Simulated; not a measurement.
Runs of the program on Ti2Rh. It takes space group I4/mmm (No. 139, tetragonal). The conventional cell has a = 3.052 Å, b = 3.052 Å, c = 9.816 Å, α = 90.00°, β = 90.00°, γ = 90.00°. Around Rh (site symmetry 4/mmm) lie 8 Ti at 2.68 Å and 4 Rh at 3.05 Å. Ti (site symmetry 4mm) has 4 Rh at 2.68 Å and 8 Ti at 2.77 to 3.05 Å as nearest neighbours. The cell comes from a database or a generator and needn't be the stable form of this composition.

```csv
task,level,spin,k mesh,cutoff (eV),atoms under strain,points for each segment of the path,gap on the mesh (eV),pressure (GPa),V0 of scaled cells (Å³/atom),B0 (GPa),largest force (eV/Å)
elastic constants,PBEsol,off,10 × 10 × 10,420,clamped,-,none,-4.2,-,-,0.01
band structure,PBEsol,"SOC, no magnetisation",12 × 12 × 12,420,-,14,none,-4.2,-,-,0.01
equation of state,LDA,off,12 × 12 × 12,420,-,-,-,-,(a),195,-
phonons,PBEsol,off,10 × 10 × 10,420,-,-,none,-,-,-,-
equation of state,r2SCAN,off,12 × 12 × 12,500,-,-,-,-,15.20,177,-
```

Alike in all rows: potentials or basis built-in PAW; cell as given; smearing fermi-dirac 0.05 eV.

Problem. Fill in the values left out.

Solution. (a) 14.44.

Caveats: the PAW data sets come from PBE, with cores solved anew for the run's functional, which leaves a small shift of forces and pressure (some runs); the cell was scaled at fixed shape and fractional positions, which overstates the stiffness of a crystal with free parameters, most of all of layers and chains (some runs); the cell is more than 3 GPa from zero pressure, which shifts response properties (some runs); elastic constants of metals need much finer meshes, so these are rough (some runs); the PAW data sets were made with another functional, which shifts forces and pressure a little (some runs).

A k mesh can miss the band edges, and rows without SOC leave out spin-orbit coupling on Rh.

A gap of «none» marks a metal or a gap under the smearing width.

Wall time of the runs: LDA equation of state (3 atoms), 71 s; PBEsol band structure with spin-orbit coupling (3 atoms), 1.8 min; PBEsol elastic-constant run (3 atoms), 1.9 min; PBEsol phonon run, 2.1 min; r2SCAN equation of state (3 atoms), 3.2 min. They ran on 2 threads of Intel Xeon at 2.5 GHz (Skylake/Cascade Lake). This isn't a like-for-like benchmark. The hosts were shared, so the times are rough. The program was a development build.
